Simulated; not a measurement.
# YbTl: stress in a strained cell, part 2 of 2

YbTl is deformed so: equal xy, yz and zx engineering shear strains of +2 %. What stress and forces result, by LAPW, PAW and all-electron datasets made for the crystal?

DFT PBE; a database cell (COD). «Crystal datasets» are all-electron PAW datasets made for this crystal.

## (5) All-electron PAW on datasets made for the crystal

The input, input.yaml:

```yaml
crystal:
  lattice:
    - [3.826, 0.03826, 0.03826]
    - [0.03826, 3.826, 0.03826]
    - [0.03826, 0.03826, 3.826]
  atoms:
    - { symbol: Yb, position: [0.5, 0.5, 0.5] }
    - { symbol: Tl, position: [0.0, 0.0, 0.0] }
kpoints:
  mp_grid: { grid: [11, 11, 11] }
scf:
  occupations: { method: fermi_dirac, width: 0.03 }
hamiltonian:
  xc: pbe
  pseudopotentials: { kind: all_electron, datasets: crystal }
output:
  forces: true
  stress: true
  eigenvalues: true
  efg: { contact_densities: true }
```

On the command line:

```console
$ dft run input.yaml --threads 1 --pin off --max-ram 3072MiB --backend cpu --events-out ev --progress --plain --runs-dir out
```

The log of the run:

```text
hamiltonian.pseudopotentials.datasets: crystal makes datasets for this crystal and solves the spheres of its atoms anew in each pass: cutoff 280.0 eV, the density's 1120.0 eV; for an error of 0.50 meV an atom under PBE, 1.0 meV for the cell; an energy difference from a run of another recipe may be off by several times the error for the cell, under r2SCAN by more, where some 0.1 meV an atom stays at smaller errors; Yb in spheres of 1.376 Å, 24 of its electrons in bands; Tl in spheres of 1.376 Å, 13 of its electrons in bands
band count auto-derived: 25 (N_el = 37.0; filled up to band 19; 23 by the electrons, moments and atoms)
Yb, Tl: output.efg is read without spin–orbit coupling, which moves field gradients at and beside such atoms by some per cent and up to a factor of two; PAW files take it under magnetization.noncollinear and magnetization.spin_orbit
Engine: dft
Pseudopotentials: kind: all_electron
Pseudopotential: Yb, paw, valence charge 24, recommended cutoff 280 eV (normal), Koelling and Harmon's equation, gaussian nucleus
Pseudopotential: Tl, paw, valence charge 13, recommended cutoff 280 eV (normal), Koelling and Harmon's equation, gaussian nucleus
Functional definition: PBE
  parameter kappa = 0.804
  parameter beta = 0.06672455060314922
  exchange = pbe_x(kappa = kappa, mu = beta*pi^2/3)
  correlation = pbe_c(beta = beta)
Crystal: 2 atoms, lattice volume = 55.989 Å³
Basis set: ecut = 280 eV, 607 PW (Γ), exchange–correlation on 48×48×48 points (8 copies of the dense FFT grid, shifted against one another)
Bands: 25, of which v1, the nominal top of the filled ones, is band 19 counted from 1 (18 counted from 0)
Symmetry: 12 space group operations
Space group: R-3m (ITA 166), of the structure as read, at distance tolerance 3.8e-5 Å
k-points: 146 of 1331
Non-local potential: Yb, projectors of the file, l = 0: 2, l = 1: 2, l = 2: 1, l = 3: 2
Non-local potential: Tl, projectors of the file, l = 0: 1, l = 1: 1, l = 2: 2
PAW form: soft (Blöchl's): semilocal exchange-correlation on the pseudo side does not see the compensation charge
PAW one-centre angular grid: Yb, 590 points (default); XC on its mesh's 1827 points in the sphere
PAW one-centre angular grid: Tl, 590 points (default); XC on its mesh's 1811 points in the sphere
Initial density: superposition of atomic densities (neutral atoms: chi_scale 0, normalization atom)
Initial wavefunctions: pseudopotential atomic-orbital guess
Functional: x = pbe(κ = 0.804, μ = 0.2195149727645171), c = pbe(β = 0.06672455060314922)
iter 1 solved again at ethr=1.00e-1 eV; its pass at ethr=1.00e-1 eV (dr2=4.10e1 eV) is discarded
SCF iter   1: F=—  HF=-933322.495695 eV  |F-HF|=—  |Δ(HF+E_count)|=         —  Δρ=2.43e-1  dr2=4.23e1  ethr=1.00e-1  ⟨swp⟩=2.0  Hψ=18199  notcnv=0
preconditioner: auto → Kerker (q_TF=auto, 2.546 Å⁻¹)  [metal: Δε(μ)=0.002 eV  Ē_g=11.384 eV  σ=0.030 eV  W_gap=0.01  n_scr=18 (ndim 8)  ℏωp=29.4 eV  f_vac=0.000  D(μ)=31.84/eV (n_scr^D=990)]
SCF iter   2: F=—  HF=-933349.267291 eV  |F-HF|=—  |Δ(HF+E_count)|=    2.68e1  Δρ=1.55e-1  dr2=1.27e1  ethr=1.00e-1  ⟨swp⟩=3.1  Hψ=9881  notcnv=0  defer=1  recentre
SCF iter   3: F=—  HF=-933326.360077 eV  |F-HF|=—  |Δ(HF+E_count)|=    2.29e1  Δρ=8.95e-2  dr2=4.32e0  ethr=3.43e-2  ⟨swp⟩=3.0  Hψ=9575  notcnv=0
SCF iter   4: F=—  HF=-933321.468198 eV  |F-HF|=—  |Δ(HF+E_count)|=    4.89e0  Δρ=6.34e-2  dr2=2.25e0  ethr=1.17e-2  ⟨swp⟩=3.0  Hψ=8327  notcnv=0
SCF iter   5: F=—  HF=-933320.441419 eV  |F-HF|=—  |Δ(HF+E_count)|=    1.03e0  Δρ=4.03e-2  dr2=9.96e-1  ethr=6.09e-3  ⟨swp⟩=2.9  Hψ=7636  notcnv=0
SCF iter   6: F=—  HF=-933320.285067 eV  |F-HF|=—  |Δ(HF+E_count)|=   1.56e-1  Δρ=2.43e-2  dr2=4.02e-1  ethr=2.69e-3  ⟨swp⟩=2.1  Hψ=7313  notcnv=0
iter 7 solved again at ethr=4.49e-5 eV; its pass at ethr=1.09e-3 eV (dr2=1.66e-2 eV) is discarded
SCF iter   7: F=—  HF=-933320.181094 eV  |F-HF|=—  |Δ(HF+E_count)|=   1.04e-1  Δρ=4.87e-3  dr2=1.60e-2  ethr=4.49e-5  ⟨swp⟩=2.8  Hψ=16226  notcnv=0  defer=7
SCF iter   8: F=—  HF=-933320.185638 eV  |F-HF|=—  |Δ(HF+E_count)|=   4.54e-3  Δρ=8.94e-3  dr2=5.94e-2  ethr=4.32e-5  ⟨swp⟩=3.1  Hψ=9022  notcnv=0  recentre
SCF iter   9: F=—  HF=-933320.178253 eV  |F-HF|=—  |Δ(HF+E_count)|=   7.38e-3  Δρ=1.37e-3  dr2=1.37e-3  ethr=4.32e-5  ⟨swp⟩=2.2  Hψ=7102  notcnv=0  defer=1
SCF iter  10: F=—  HF=-933320.180600 eV  |F-HF|=—  |Δ(HF+E_count)|=   2.35e-3  Δρ=1.85e-4  dr2=1.68e-5  ethr=3.72e-6  ⟨swp⟩=2.7  Hψ=6582  notcnv=0  defer=1
SCF iter  11: F=—  HF=-933320.180671 eV  |F-HF|=—  |Δ(HF+E_count)|=   7.15e-5  Δρ=7.23e-4  dr2=3.77e-4  ethr=4.55e-8  ⟨swp⟩=3.2  Hψ=9958  notcnv=0
SCF iter  12: F=—  HF=-933320.180616 eV  |F-HF|=—  |Δ(HF+E_count)|=   5.54e-5  Δρ=3.44e-4  dr2=8.44e-5  ethr=4.55e-8  ⟨swp⟩=3.0  Hψ=7596  notcnv=0
SCF iter  13: F=—  HF=-933320.180604 eV  |F-HF|=—  |Δ(HF+E_count)|=   1.19e-5  Δρ=5.48e-5  dr2=1.79e-6  ethr=4.55e-8  ⟨swp⟩=3.0  Hψ=7424  notcnv=0
SCF iter  14: F=—  HF=-933320.180594 eV  |F-HF|=—  |Δ(HF+E_count)|=   1.04e-5  Δρ=1.29e-5  dr2=1.13e-7  ethr=4.85e-9  ⟨swp⟩=3.0  Hψ=6703  notcnv=0
SCF iter  15: F=-933320.180594 eV  HF=-933320.180594 eV  |F-HF|=1.99e-8  |Δ(HF+E_count)|=   3.68e-8  Δρ=4.11e-6  dr2=1.07e-8  ethr=3.06e-10  ⟨swp⟩=3.0  Hψ=6917  notcnv=0
SCF 1 converged in 15 iterations: F = -933320.180595 eV  dr2 = 1.07e-8
  Residual-converged pass: ⟨swp⟩=3.9  Hψ=8875  notcnv=0  max |occ|·‖R‖ = 5.3e-6 eV (tolerance 5.3e-6 eV)  dr2=1.03e-8  dr2_onsite=2.57e-8  max |Δocc| = 1.9e-10
SCF converged after 15 iterations
Free energy (F): -933320.180595 eV
Harris-Foulkes:  -933320.180595 eV  (|F-HF|=1.99e-8)
Internal energy: -933320.174705 eV  (E = F + TS)
E sigma→0 (E₀):  -933320.177650 eV
Entropy (-TS):   -0.005890 eV (-2.945 meV/atom)
Past the cutoff: the bands carry plane waves up to 1.75 times it, of which those up to 1.5 times it add -0.000884 eV an atom, each by itself; the spheres take 0.000324 eV an atom off the energy for waves past 1.75 times it
By the cutoff:   a pressure is off by up to 0.006 GPa (1.2 times the spheres' own share and the shells' term, over an atom's volume, and 0.004 GPa: a bound that held against runs at twice the plane waves)
Past the cutoffs: a stress includes 0.0036 GPa for waves and charges beyond them, in addition to the slope of what the spheres take
In the spheres:  the bands' charges fall short by 4.5e-6 e at most (sound up to 1e-3)
Fermi energy:    15.887932 eV
--- Per-component energies (eV) ---
  The terms above E_closure are by the made datasets' own strengths, without shells solved beside the bands.
--- Forces (eV/Å), atoms counted from 1 ---
  atom   1  Yb     0.00000000     0.00000000     0.00000000
  atom   2  Tl    -0.00000000    -0.00000000     0.00000000
  max |Σ_I F_I| component: 5.65e-29 eV/Å
--- Stress (GPa, compression-positive) ---
        0.971895      -0.640611      -0.640611
       -0.640611       0.971895      -0.640611
       -0.640611      -0.640611       0.971895
  P = ⅓ Tr σ = 0.9719 GPa (9.719 kbar)
--- PAW observables at the nuclei: V_zz in 10²¹ V/m², potentials from the cell's mean, atoms counted from 1 ---
  atom   1  Yb V_zz =    +1.813587   η = 0.0000   by run symmetry: allowed
            electrostatic potential = -13562.915587 V   contact ρ = 6426299.584886 e/Å³
  atom   2  Tl V_zz =    +2.639757   η = 0.0000   by run symmetry: allowed
            electrostatic potential = -17136.051600 V   contact ρ = 15273589.222059 e/Å³
--- Band table (eV; the first three rows and the last of 146) ---
  k-point 0: bands = ["-35.6687", "-8.0063", "-8.0063", "-8.0005", "4.3155", "4.3155", "4.5140", "4.5140", "4.5411", "7.1327", "15.5202", "15.5202", "15.5212", "15.5365", "15.5371", "15.5371", "15.5549", "16.9735", "16.9735", "19.1539", "19.1539", "19.2114"]
  k-point 1: bands = ["-35.6684", "-8.0168", "-8.0055", "-8.0011", "4.3179", "4.3340", "4.5100", "4.5133", "4.5383", "7.2328", "15.5011", "15.5243", "15.5249", "15.5359", "15.5385", "15.5389", "15.5550", "16.6438", "16.9922", "18.6795", "18.9124", "18.9803"]
  k-point 2: bands = ["-35.6676", "-8.0486", "-8.0034", "-7.9992", "4.3244", "4.3833", "4.4993", "4.5081", "4.5340", "7.5277", "15.2697", "15.5276", "15.5343", "15.5415", "15.5437", "15.5478", "15.5556", "15.7583", "17.0428", "18.4423", "18.5494", "18.7671"]
  k-point 145: bands = ["-35.6582", "-8.1149", "-8.1128", "-8.1128", "4.3852", "4.3913", "4.3988", "4.6999", "4.7001", "11.3368", "14.1334", "14.2296", "14.4424", "15.5464", "15.5475", "15.5516", "15.5810", "15.5841", "15.5854", "15.6877", "19.6912", "19.9083"]
```

It took 42 s on 1 thread of Arm Neoverse V1, shared host; peak memory 0.81 GiB.

Read from it: pressure 0.97 GPa; no gap; Vzz Yb1 1.81 (η = 0.00), Tl2 2.64 (η = 0.00) (10²¹ V/m²).

## (6) Stress and forces compared

Stress (GPa, compression positive):

```
          method    xx    yy    zz     yz     xz     xy
            LAPW  0.97  0.97  0.97  -0.64  -0.64  -0.64
             PAW  0.97  0.97  0.97  -0.64  -0.64  -0.64
crystal datasets  0.97  0.97  0.97  -0.64  -0.64  -0.64
```

| method | pressure (GPa) | Vzz Yb1 (10²¹ V/m²) | Vzz Tl2 (10²¹ V/m²) | SCF cycles, by the record's count | time |
| --- | --- | --- | --- | --- | --- |
| LAPW | 0.97 | – | – | 17 | 1.8 min |
| PAW | 0.97 | 1.80 | 2.72 | 8 | 14 s |
| crystal datasets | 0.97 | 1.81 | 2.64 | 15 | 42 s |

## (7) What came out

What follows sums up all 2 parts.

```
                                 quantity                                           value
                                 pressure  LAPW 0.97, PAW 0.97, crystal datasets 0.97 GPa
largest shear or deviatoric stress (LAPW)                                        0.64 GPa
```

What this shows: The largest part of the stress beyond the pressure is 0.64 GPa in size; the atoms are carried along and not relaxed. No run of the undeformed cell stands beside it, so pressure and stress hold what the given cell had before the change, as far as its symmetry allows. PAW: stress within 0.01 GPa of LAPW. Crystal datasets: stress within 0.01 GPa of LAPW. Spin-orbit coupling is left out, though the cell holds Tl; in elements this heavy it can shift bands and gaps by tenths of an eV.
